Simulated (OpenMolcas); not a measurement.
# Ag⁵⁺ among point charges: CASSCF and CASPT2 levels and susceptibility, part 2 of 2

How does a field of 6 point charges split the states of Ag⁵⁺, and what χT follows?

OpenMolcas 26.06; ANO-RCC-VDZP, DKH2, active space 6 electrons in 5 orbitals (4d), orbitals: per spin and parity. Surroundings: 6 point charges of -1 e arranged as an octahedron (Oh), 1.98 Å from the ion. Earlier steps stand in the parts before.

**7. CASPT2: IPEA 0.25, imaginary shift 0.1 (closed shells correlated: 4s 4p)**

a.inp reads:

```
>>> COPY JOB001 $Project.JobIph
&CASPT2
Multistate=5 1 2 3 4 5
NoMult
Frozen=8 6
IPEA=0.25
Imaginary=0.1
MaxIter=60
WThr=0.0 0.3 0.05
PrWF=0.5
NoMix
>>> COPY JOB002 $Project.JobIph
&CASPT2
Multistate=45 1 2 3 4 5 6 7 8 9 10 11 12 13 14 15 16 17 18 19 20 21 22
23 24 25 26 27 28 29 30 31 32 33 34 35 36 37 38 39 40 41 42 43 44 45
NoMult
Frozen=8 6
IPEA=0.25
Imaginary=0.1
MaxIter=60
WThr=0.0 0.3 0.05
PrWF=0.5
NoMix
>>> COPY JOB003 $Project.JobIph
&CASPT2
Multistate=50 1 2 3 4 5 6 7 8 9 10 11 12 13 14 15 16 17 18 19 20 21 22
23 24 25 26 27 28 29 30 31 32 33 34 35 36 37 38 39 40 41 42 43 44 45 46
47 48 49 50
NoMult
Frozen=8 6
IPEA=0.25
Imaginary=0.1
MaxIter=60
WThr=0.0 0.3 0.05
PrWF=0.5
NoMix
```

Launch:

```bash
$ OMP_NUM_THREADS=1 MOLCAS_MEM=1689 MOLCAS_PROJECT=a pymolcas a.inp > a.log
```

Log:

```text
Orbital specifications:
      -----------------------

      Symmetry species                           1   2
                                                ag  au
      Frozen orbitals                            8   6
      Inactive orbitals                          1   3
      Active orbitals                            5   0
      Secondary orbitals                         7  13
      Deleted orbitals                           0   0
      Number of basis functions                 21  22
Type of calculation                        SS-CASPT2
      Fock operator                              state-specific
      IPEA shift                                 0.25
      Real shift                                 0.00
      Imaginary shift                            0.10
      The input orbitals will be transformed to quasi-canonical
Reference energy:       -5313.4844220570
      E2 (Non-variational):      -0.2107283360
      Shift correction:          -0.0000608035
      E2 (Variational):          -0.2107891394
      Total energy:           -5313.6952111965
      Residual norm:              0.0000000335
      Reference weight:           0.96641
      Contributions to the CASPT2 correlation energy
      Active & Virtual Only:         -0.0589980834
      One Inactive Excited:          -0.1046558018
      Two Inactive Excited:          -0.0470744508
Reference energy:       -5313.4844220570
      E2 (Non-variational):      -0.2107279078
      Shift correction:          -0.0000608007
      E2 (Variational):          -0.2107887084
      Total energy:           -5313.6952107654
      Residual norm:              0.0000000335
      Reference weight:           0.96641
      Contributions to the CASPT2 correlation energy
      Active & Virtual Only:         -0.0589977873
      One Inactive Excited:          -0.1046556777
      Two Inactive Excited:          -0.0470744427
::    CASPT2 Root  1     Total energy:  -5313.69521120
::    CASPT2 Root  2     Total energy:  -5313.69521077
::    CASPT2 Root  3     Total energy:  -5313.69520856
::    CASPT2 Root  4     Total energy:  -5313.68303978
::    CASPT2 Root  5     Total energy:  -5313.68303952
Orbital specifications:
      -----------------------

      Symmetry species                           1   2
                                                ag  au
      Frozen orbitals                            8   6
      Inactive orbitals                          1   3
      Active orbitals                            5   0
      Secondary orbitals                         7  13
      Deleted orbitals                           0   0
      Number of basis functions                 21  22
Type of calculation                        SS-CASPT2
      Fock operator                              state-specific
      IPEA shift                                 0.25
      Real shift                                 0.00
      Imaginary shift                            0.10
      The input orbitals will be transformed to quasi-canonical
Reference energy:       -5313.3848818288
      E2 (Non-variational):      -0.2144303002
      Shift correction:          -0.0000612281
      E2 (Variational):          -0.2144915283
      Total energy:           -5313.5993733571
      Residual norm:              0.0000005434
      Reference weight:           0.96593
      Contributions to the CASPT2 correlation energy
      Active & Virtual Only:         -0.0578699135
      One Inactive Excited:          -0.1121230640
      Two Inactive Excited:          -0.0444373227
Reference energy:       -5313.3848818288
      E2 (Non-variational):      -0.2140591385
      Shift correction:          -0.0000609002
      E2 (Variational):          -0.2141200387
      Total energy:           -5313.5990018675
      Residual norm:              0.0000005628
      Reference weight:           0.96605
      Contributions to the CASPT2 correlation energy
      Active & Virtual Only:         -0.0577924129
      One Inactive Excited:          -0.1118725395
      Two Inactive Excited:          -0.0443941861
::    CASPT2 Root  1     Total energy:  -5313.59937336
::    CASPT2 Root  2     Total energy:  -5313.59900187
::    CASPT2 Root  3     Total energy:  -5313.59919897
::    CASPT2 Root  4     Total energy:  -5313.59474183
::    CASPT2 Root  5     Total energy:  -5313.59484788
::    CASPT2 Root  6     Total energy:  -5313.59507522
::    CASPT2 Root  7     Total energy:  -5313.59199120
::    CASPT2 Root  8     Total energy:  -5313.59202785
::    CASPT2 Root  9     Total energy:  -5313.59154869
::    CASPT2 Root 10     Total energy:  -5313.58672105
::    CASPT2 Root 11     Total energy:  -5313.58703077
::    CASPT2 Root 12     Total energy:  -5313.58959954
::    CASPT2 Root 13     Total energy:  -5313.58955206
::    CASPT2 Root 14     Total energy:  -5313.58950262
::    CASPT2 Root 15     Total energy:  -5313.58178279
::    CASPT2 Root 16     Total energy:  -5313.58180840
::    CASPT2 Root 17     Total energy:  -5313.58180005
::    CASPT2 Root 18     Total energy:  -5313.57689227
::    CASPT2 Root 19     Total energy:  -5313.57699034
::    CASPT2 Root 20     Total energy:  -5313.57742489
::    CASPT2 Root 21     Total energy:  -5313.57864648
::    CASPT2 Root 22     Total energy:  -5313.57433090
::    CASPT2 Root 23     Total energy:  -5313.57444633
::    CASPT2 Root 24     Total energy:  -5313.57432900
::    CASPT2 Root 25     Total energy:  -5313.56735071
::    CASPT2 Root 26     Total energy:  -5313.56731513
::    CASPT2 Root 27     Total energy:  -5313.56201573
::    CASPT2 Root 28     Total energy:  -5313.56091338
::    CASPT2 Root 29     Total energy:  -5313.56093926
::    CASPT2 Root 30     Total energy:  -5313.56091786
Orbital specifications:
      -----------------------

      Symmetry species                           1   2
                                                ag  au
      Frozen orbitals                            8   6
      Inactive orbitals                          1   3
      Active orbitals                            5   0
      Secondary orbitals                         7  13
      Deleted orbitals                           0   0
      Number of basis functions                 21  22
Type of calculation                        SS-CASPT2
      Fock operator                              state-specific
      IPEA shift                                 0.25
      Real shift                                 0.00
      Imaginary shift                            0.10
      The input orbitals will be transformed to quasi-canonical
Reference energy:       -5313.3416859647
      E2 (Non-variational):      -0.2116919886
      Shift correction:          -0.0000574691
      E2 (Variational):          -0.2117494578
      Total energy:           -5313.5534354225
      Residual norm:              0.0000002448
      Reference weight:           0.96715
      Contributions to the CASPT2 correlation energy
      Active & Virtual Only:         -0.0568359593
      One Inactive Excited:          -0.1101898016
      Two Inactive Excited:          -0.0446662277
Reference energy:       -5313.3353917247
      E2 (Non-variational):      -0.2135554431
      Shift correction:          -0.0000598478
      E2 (Variational):          -0.2136152909
      Total energy:           -5313.5490070155
      Residual norm:              0.0000003620
      Reference weight:           0.96635
      Contributions to the CASPT2 correlation energy
      Active & Virtual Only:         -0.0564759108
      One Inactive Excited:          -0.1145638551
      Two Inactive Excited:          -0.0425156772
::    CASPT2 Root  1     Total energy:  -5313.55343542
::    CASPT2 Root  2     Total energy:  -5313.54900702
::    CASPT2 Root  3     Total energy:  -5313.54936025
::    CASPT2 Root  4     Total energy:  -5313.54923110
::    CASPT2 Root  5     Total energy:  -5313.54416332
::    CASPT2 Root  6     Total energy:  -5313.54410843
::    CASPT2 Root  7     Total energy:  -5313.54422259
::    CASPT2 Root  8     Total energy:  -5313.53867452
::    CASPT2 Root  9     Total energy:  -5313.53878272
::    CASPT2 Root 10     Total energy:  -5313.53556291
::    CASPT2 Root 11     Total energy:  -5313.53482701
::    CASPT2 Root 12     Total energy:  -5313.53488452
::    CASPT2 Root 13     Total energy:  -5313.53464622
::    CASPT2 Root 14     Total energy:  -5313.53845227
::    CASPT2 Root 15     Total energy:  -5313.53526566
::    CASPT2 Root 16     Total energy:  -5313.53568608
::    CASPT2 Root 17     Total energy:  -5313.53538219
::    CASPT2 Root 18     Total energy:  -5313.52984668
::    CASPT2 Root 19     Total energy:  -5313.52965669
::    CASPT2 Root 20     Total energy:  -5313.52493587
::    CASPT2 Root 21     Total energy:  -5313.52486096
::    CASPT2 Root 22     Total energy:  -5313.52504280
::    CASPT2 Root 23     Total energy:  -5313.51184483
::    CASPT2 Root 24     Total energy:  -5313.51769936
::    CASPT2 Root 25     Total energy:  -5313.51770552
::    CASPT2 Root 26     Total energy:  -5313.51774553
::    CASPT2 Root 27     Total energy:  -5313.50505231
::    CASPT2 Root 28     Total energy:  -5313.50512218
::    CASPT2 Root 29     Total energy:  -5313.48165457
::    CASPT2 Root 30     Total energy:  -5313.47884213
```

This run took 3.3 s in all on 1 thread of Intel Xeon 6975P-C (Granite Rapids), shared host.

SS-CASPT2: lowest energy less the reference's lowest, -0.2108 hartree; reference weights 0.958 to 0.967.

Spin-free states, with their symmetry labels:

```tsv
state	degeneracy	E (cm-1)	free-ion L (%)
5T2	3	0	D (100)
5E	2	2671	D (100)
3T1	3	21074	H (84)
3T2	3	22018	H (93)
3T1	3	22684	H (74)
3T1	3	23189	P (69)
3E	2	23777	H (97)
3T2	3	24891	F (57)
3A2	1	25583	F (100)
3T1	3	25922	F (55)
3T2	3	26522	G (62)
3E	2	28066	G (96)
3A1	1	29233	G (100)
3T1	3	29473	G (73)
1A1	1	31116	I (63)
1T1	3	32046	I (79)
1T2	3	33151	I (98)
3T2	3	33783	D (99)
1E	2	34344	I (56)
1A1	1	34404	G (57)
1A2	1	35039	I (100)
1T1	3	35064	G (79)
3E	2	35199	D (99)
1T2	3	35209	I (92)
```

With spin-orbit coupling:

| E (cm-1) | Degeneracy | Label | 2S+1 |
| --- | --- | --- | --- |
| 0 | 3 | T2 | 5 |
| 420 | 2 | E | 5 |
| 570 | 3 | T1 | 5 |
| 870 | 1 | A1 | 5 |
| 2710 | 3 | T1 | 5 |
| 3120 | 3 | T2 | 5 |
| 5100 | 1 | A2 | 5 |
| 5440 | 3 | T2 | 5 |
| 5670 | 2 | E | 5 |
| 6290 | 3 | T1 | 5 |
| 6670 | 1 | A1 | 5 |
| 21050 | 1 | A1 | 3 |
| 21360 | 2 | E | 3 |
| 21790 | 3 | T2 | 3 |
| 21840 | 3 | T1 | 3 |
| 22810 | 2 | E | 3 |
| 23170 | 2 | E | 3 |
| 23190 | 3 | T2 | 3 |
| 23230 | 1 | A2 | 3 |
| 23240 | 3 | T1 | 3 |
| 23460 | 3 | T2 | 3 |
| 24000 | 3 | T2 | 3 |
| 24170 | 3 | T1 | 3 |
| 24330 | 1 | A1 | 3 |

Powder χT (cm³ K/mol): 3.59 at 2 K, 3.61 at 5 K, 3.64 at 10 K, 3.69 at 20 K, 3.86 at 50 K, 4.14 at 100 K, 4.39 at 150 K, 4.60 at 200 K, 4.76 at 250 K, 4.89 at 300 K.

**8. The methods side by side**

A. CASSCF
B. SS-CASPT2, IPEA 0.25, imaginary shift 0.1 (closed shells correlated: 4s 4p)

```tsv
method	ground state	first state of that spin (cm-1)	first gap with spin-orbit (cm-1)	χT at 300 K
A	5T2	5E 2553	402.3	4.93
B	5T2	5E 2671	417.5	4.89
```

**9. What came out**

This closing draws on all 2 parts.

| quantity | value |
| --- | --- |
| method | SS-CASPT2, IPEA 0.25, imaginary shift 0.1 (closed shells correlated: 4s 4p) |
| spin-free ground state | 5T2, 3-fold in its orbital part |
| first state of the same spin within the active space | 5E at 2670 cm⁻¹ |
| lowest level | 3-fold T2 |
| next level | 417.5 cm⁻¹ |
| χT at 300 K | 4.89 cm³ K/mol |
| effective moment at 300 K | 6.25 μB |

Cost by method:

```tsv
method	time of its own steps	time with the reference
A. CASSCF	16 s	16 s
B. SS-CASPT2, IPEA 0.25, imaginary shift 0.1, +4s 4p	3.3 s	20 s
```

Times are of one thread on a shared host.

The spin-free ground state (5T2) comes to 100 % from free-ion D terms and keeps the highest spin of the shell. χT at 300 K is 4.89, against 3.01 cm³ K/mol for the spin alone, so orbital moment adds to it. An active space of the d shell alone favours high spin; real ions in strong fields can be low spin. CASPT2 does not keep the components of a term degenerate, and the means are used. The field of point charges can differ much from that of real complexes. With metal d orbitals alone active, the gaps between spin states are rough; where two lie within a few thousand cm-1, their order is open. This is an electrostatic model: the charges have no orbitals.
